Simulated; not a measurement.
# Sb: a listed cell, distorted in several ways, part 2 of 2

Aim: see how energy, forces, stress and gap of Sb answer to moves of single atoms, further strains and shifts, swapped elements, distortions that keep the symmetry. Nothing is relaxed unless a step says so.

DFT PBE, scalar-relativistic, plane waves, PAW.

### 7 A distortion of lower symmetry

What differs from the listed cell: strain xx, yy, zz, yz, xz, xy = +4.3, +4.5, +4.5, -1.0, +0.0, +0.0 %; atoms moved by 0.15 Å root mean square, at most 0.15 Å.

input.yaml reads:

```yaml
crystal:
  lattice:
    - [3.5130249372, 0.0, 0.0]
    - [-1.7565124686, 3.0492252931, -0.0291763974]
    - [0.0, -0.0533, 5.568251]
  atoms:
    - { symbol: Sb, position: [0.307646778, 0.615293556, 0.2489137834] }
    - { symbol: Sb, position: [0.692353222, 0.384706444, 0.7510862166] }
basis:
  ecutwfc: 420
kpoints:
  mp_grid: { grid: [12, 12, 8] }
hamiltonian:
  xc: pbe
scf:
  occupations: { method: gaussian, width: 0.1 }
output:
  forces: true
  stress: true
  eigenvalues: true
```

Output, cut to the lines that bear on the results:

```text
Warning: RAYON_NUM_THREADS=1 ignored (pool sized by the plan → 1); use --threads N
[...]
Pseudopotentials: kind: paw
Pseudopotential: Sb, paw, valence charge 15, recommended cutoff 420 eV (normal), Sb.paw
Functional definition: PBE
[...]
Crystal: 2 atoms, lattice volume = 59.642 Å³
Basis set: ecut = 420 eV, 1137 PW (Γ), exchange–correlation on 48×48×80 points (8 copies of the dense FFT grid, shifted against one another)
Bands: 19, of which v1, the nominal top of the filled ones, is band 15 counted from 1 (14 counted from 0)
Symmetry: 4 space group operations
Space group: C2/m (ITA 12), of the structure as read, at distance tolerance 3.9e-5 Å
k-points: 320 of 1152
[...]
SCF iter   1: F=—  HF=-12968.359089 eV  |F-HF|=—  |Δ(HF+E_count)|=         —  Δρ=1.09e-3  dr2=4.43e-4  ethr=1.77e-3  ⟨swp⟩=5.6  Hψ=29255  notcnv=0
[...]
SCF iter   6: F=-12968.357650 eV  HF=-12968.357650 eV  |F-HF|=1.86e-9  |Δ(HF+E_count)|=   1.04e-8  Δρ=3.52e-6  dr2=6.41e-9  ethr=3.33e-10  ⟨swp⟩=6.3  Hψ=25074  notcnv=0
[...]
SCF converged after 6 iterations
Free energy (F): -12968.357650 eV
[...]
E sigma→0 (E₀):  -12968.353749 eV
Entropy (-TS):   -0.007802 eV (-3.901 meV/atom)
Fermi energy:    10.075773 eV
[...]
--- Forces (eV/Å), atoms counted from 1 ---
  atom   1  Sb     0.00000000    -0.00487732    -0.00854822
  atom   2  Sb     0.00000000     0.00487732     0.00854822
[...]
--- Stress (GPa, compression-positive) ---
       -4.368031       0.000000       0.000000
        0.000000      -4.844677       0.057368
        0.000000       0.057368      -2.609161
  P = ⅓ Tr σ = -3.9406 GPa (-39.406 kbar)
--- Band table (eV; the first three rows and the last of 320) ---
  k-point 0: bands = ["-19.1880", "-19.1873", "-19.1817", "-19.1753", "-19.1723", "-19.1692", "-19.1568", "-19.1504", "-19.1385", "-19.1217", "-2.0828", "1.4114", "4.9445", "12.5836", "13.3914", "13.8825", "14.9202", "15.1779", "17.0987"]
[...]
```

It took 9.5 s on 1 thread of an x86-64 CPU, shared host; peak memory 0.59 GiB.

### 8 A single atom displaced

The change: atom 2 (Sb) moved by 0.04 Å.

input.yaml reads:

```yaml
crystal:
  lattice:
    - [3.3690001795, 0.0, 0.0]
    - [-1.6845000898, 2.9176397408, 0.0]
    - [0.0, 0.0, 5.33]
  atoms:
    - { symbol: Sb, position: [0.3333333333, 0.6666666667, 0.25] }
    - { symbol: Sb, position: [0.6800237452, 0.3333333333, 0.75] }
basis:
  ecutwfc: 420
kpoints:
  mp_grid: { grid: [12, 12, 8] }
hamiltonian:
  xc: pbe
scf:
  occupations: { method: gaussian, width: 0.1 }
output:
  forces: true
  stress: true
  eigenvalues: true
  populations: true
```

Output, cut to the lines that bear on the results:

```text
Warning: RAYON_NUM_THREADS=1 ignored (pool sized by the plan → 1); use --threads N
[...]
[... 3 set-up lines as earlier in the session ...]
[...]
Crystal: 2 atoms, lattice volume = 52.391 Å³
Basis set: ecut = 420 eV, 1037 PW (Γ), exchange–correlation on 48×48×72 points (8 copies of the dense FFT grid, shifted against one another)
Bands: 19, of which v1, the nominal top of the filled ones, is band 15 counted from 1 (14 counted from 0)
[... 1 set-up line as earlier in the session ...]
Space group: P21/m (ITA 11), of the structure as read, at distance tolerance 3.7e-5 Å
k-points: 370 of 1152
[...]
SCF iter   1: F=—  HF=-12968.398321 eV  |F-HF|=—  |Δ(HF+E_count)|=         —  Δρ=1.41e-3  dr2=5.79e-4  ethr=1.77e-3  ⟨swp⟩=5.5  Hψ=33768  notcnv=0
[...]
SCF iter   6: F=-12968.397510 eV  HF=-12968.397510 eV  |F-HF|=1.40e-8  |Δ(HF+E_count)|=   1.27e-7  Δρ=6.28e-6  dr2=1.86e-8  ethr=3.33e-10  ⟨swp⟩=6.2  Hψ=31336  notcnv=0
[...]
SCF converged after 6 iterations
Free energy (F): -12968.397510 eV
[...]
E sigma→0 (E₀):  -12968.394698 eV
Entropy (-TS):   -0.005624 eV (-2.812 meV/atom)
Fermi energy:    12.107994 eV
[...]
--- Forces (eV/Å), atoms counted from 1 ---
  atom   1  Sb    -0.01487927    -0.00048697     0.00000000
  atom   2  Sb     0.01487927     0.00048697     0.00000000
[...]
--- Stress (GPa, compression-positive) ---
        1.983147       0.036652       0.000000
        0.036652       1.969110       0.000000
        0.000000       0.000000       4.974155
  P = ⅓ Tr σ = 2.9755 GPa (29.755 kbar)
--- Band table (eV; the first three rows and the last of 370) ---
  k-point 0: bands = ["-17.2043", "-17.2010", "-17.1947", "-17.1931", "-17.1931", "-17.1898", "-17.1890", "-17.1850", "-17.1280", "-17.1233", "-1.0195", "3.2204", "6.1991", "15.4051", "15.5410", "17.1861", "17.3672", "18.2107", "19.6721"]
[...]
--- Löwdin populations: 2 sites ---
  site symbol       q [e]
     0     Sb     14.9380
     1     Sb     14.9380
  spilling = 0.004133 (of n_electrons = 30.000000)
```

It took 13 s on 1 thread of an x86-64 CPU, shared host; peak memory 0.59 GiB.

Per atom:

| atom | Löwdin electrons |
| --- | --- |
| Sb1 | 14.94 |
| Sb2 | 14.94 |

### 9 One element swapped, cell strained: Sb → Bi, first probe

The change: Bi takes all sites of Sb, and lengths are scaled by 1.039 as a first guess of the size; strain xx, yy, zz, yz, xz, xy = +0.0, +0.0, -3.0, +0.0, +0.0, +0.0 %.

input.yaml reads:

```yaml
crystal:
  lattice:
    - [3.5008621679, 0.0, 0.0]
    - [-1.750431084, 3.0318355725, 0.0]
    - [0.0, 0.0, 5.3725031839]
  atoms:
    - { symbol: Bi, position: [0.3333333333, 0.6666666667, 0.25] }
    - { symbol: Bi, position: [0.6666666667, 0.3333333333, 0.75] }
basis:
  ecutwfc: 420
kpoints:
  mp_grid: { grid: [6, 6, 4] }
hamiltonian:
  xc: pbe
scf:
  occupations: { method: gaussian, width: 0.1 }
output:
  forces: true
  stress: true
  eigenvalues: true
```

Output, cut to the lines that bear on the results:

```text
[...]
SCF converged after 6 iterations
Free energy (F): -24792.713192 eV
[...]
E sigma→0 (E₀):  -24792.709561 eV
Entropy (-TS):   -0.007264 eV (-3.632 meV/atom)
Fermi energy:    13.260938 eV
[...]
--- Forces (eV/Å), atoms counted from 1 ---
  atom   1  Bi    -0.00000000     0.00000000     0.00000000
  atom   2  Bi     0.00000000    -0.00000000     0.00000000
[...]
--- Stress (GPa, compression-positive) ---
        4.309877       0.000000       0.000000
        0.000000       4.309877       0.000000
        0.000000       0.000000      13.270295
  P = ⅓ Tr σ = 7.2967 GPa (72.967 kbar)
--- Band table (eV; the first three rows and the last of 21) ---
  k-point 0: bands = ["-9.8471", "-9.8275", "-9.8275", "-9.8245", "-9.8195", "-9.8195", "-9.8125", "-9.8125", "-9.6617", "-9.6617", "-0.9320", "2.9592", "7.6085", "16.3566", "16.3566", "18.3585", "18.3585", "19.8803", "19.9614"]
[...]
```

It took 0.91 s on 1 thread of an x86-64 CPU, shared host; peak memory 0.36 GiB.

### 10 One element swapped, cell strained: Sb → Bi

Edit input.yaml of step 9 so:

```diff
@@ -11,3 +11,3 @@
 kpoints:
-  mp_grid: { grid: [6, 6, 4] }
+  mp_grid: { grid: [15, 15, 8] }
 hamiltonian:
```

Output, cut to the lines that bear on the results:

```text
Warning: RAYON_NUM_THREADS=1 ignored (pool sized by the plan → 1); use --threads N
[...]
[... 1 set-up line as earlier in the session ...]
Pseudopotential: Bi, paw, valence charge 15, recommended cutoff 420 eV (normal), Bi.paw
[... 1 set-up line as earlier in the session ...]
[...]
Crystal: 2 atoms, lattice volume = 57.024 Å³
Basis set: ecut = 420 eV, 1103 PW (Γ), exchange–correlation on 48×48×72 points (8 copies of the dense FFT grid, shifted against one another)
Bands: 19, of which v1, the nominal top of the filled ones, is band 15 counted from 1 (14 counted from 0)
[... 1 set-up line as earlier in the session ...]
Space group: P63/mmc (ITA 194), of the structure as read, at distance tolerance 3.8e-5 Å
k-points: 135 of 1800
[...]
SCF iter   1: F=—  HF=-24792.668480 eV  |F-HF|=—  |Δ(HF+E_count)|=         —  Δρ=1.17e-3  dr2=5.51e-4  ethr=1.77e-3  ⟨swp⟩=5.5  Hψ=11606  notcnv=0
[...]
SCF iter   6: F=-24792.667623 eV  HF=-24792.667623 eV  |F-HF|=4.33e-9  |Δ(HF+E_count)|=   6.08e-8  Δρ=4.93e-6  dr2=7.55e-9  ethr=1.78e-10  ⟨swp⟩=4.4  Hψ=11879  notcnv=0
[...]
SCF converged after 6 iterations
Free energy (F): -24792.667623 eV
[...]
E sigma→0 (E₀):  -24792.663625 eV
Entropy (-TS):   -0.007994 eV (-3.997 meV/atom)
Fermi energy:    13.275115 eV
[...]
--- Forces (eV/Å), atoms counted from 1 ---
  atom   1  Bi    -0.00000000     0.00000000     0.00000000
  atom   2  Bi     0.00000000    -0.00000000     0.00000000
[...]
--- Stress (GPa, compression-positive) ---
        6.183254       0.000000       0.000000
        0.000000       6.183254       0.000000
        0.000000       0.000000       8.895733
  P = ⅓ Tr σ = 7.0874 GPa (70.874 kbar)
--- Band table (eV; the first three rows and the last of 135) ---
  k-point 0: bands = ["-9.8649", "-9.8430", "-9.8327", "-9.8327", "-9.8263", "-9.8263", "-9.8113", "-9.8113", "-9.6750", "-9.6750", "-0.9354", "2.9568", "7.5986", "16.3529", "16.3529", "18.3590", "18.3590", "19.8676", "19.9582"]
[...]
```

It took 4.2 s on 1 thread of an x86-64 CPU, shared host; peak memory 0.46 GiB.

### 11 All points side by side

What follows sums up all 2 parts.

| step | case | energy (meV/atom) | pressure (GPa) | largest force (eV/Å) | gap on the mesh (eV) |
| --- | --- | --- | --- | --- | --- |
| 2 | a change within a subgroup | +0.0 | -2.9 | 0.08 | 0.00 |
| 3 | a distortion of lower symmetry | +20.2* | 4.7 | 0.31 | 0.00 |
| 5 | one element swapped, cell strained: Sb → P | n/a | -11.1 | 0.00 | 0.00 |
| 6 | a change within the space group | +19.7* | 4.7 | 0.00 | 0.00 |
| 7 | a distortion of lower symmetry | +19.1* | -3.9 | 0.01 | 0.00 |
| 8 | a single atom displaced | -1.3* | 3.0 | 0.01 | 0.00 |
| 10 | one element swapped, cell strained: Sb → Bi | n/a | 7.1 | 0.00 | 0.00 |

Energies are counted from step 2, with the smearing taken to zero; a star marks another k mesh, which can shift energies by itself, so starred rows don't rank against the others. Other atoms or functionals have another zero of energy (n/a). A gap of 0.00 means none on the mesh at this level.

**Reading.** Among the distorted cells of the listed formula and level the largest force, 0.31 eV/Å, comes in step 3, shared by 2 atoms. The distorted cells of the listed formula and level show no gap on the mesh. The runs treat Bi, Sb without spin-orbit coupling.
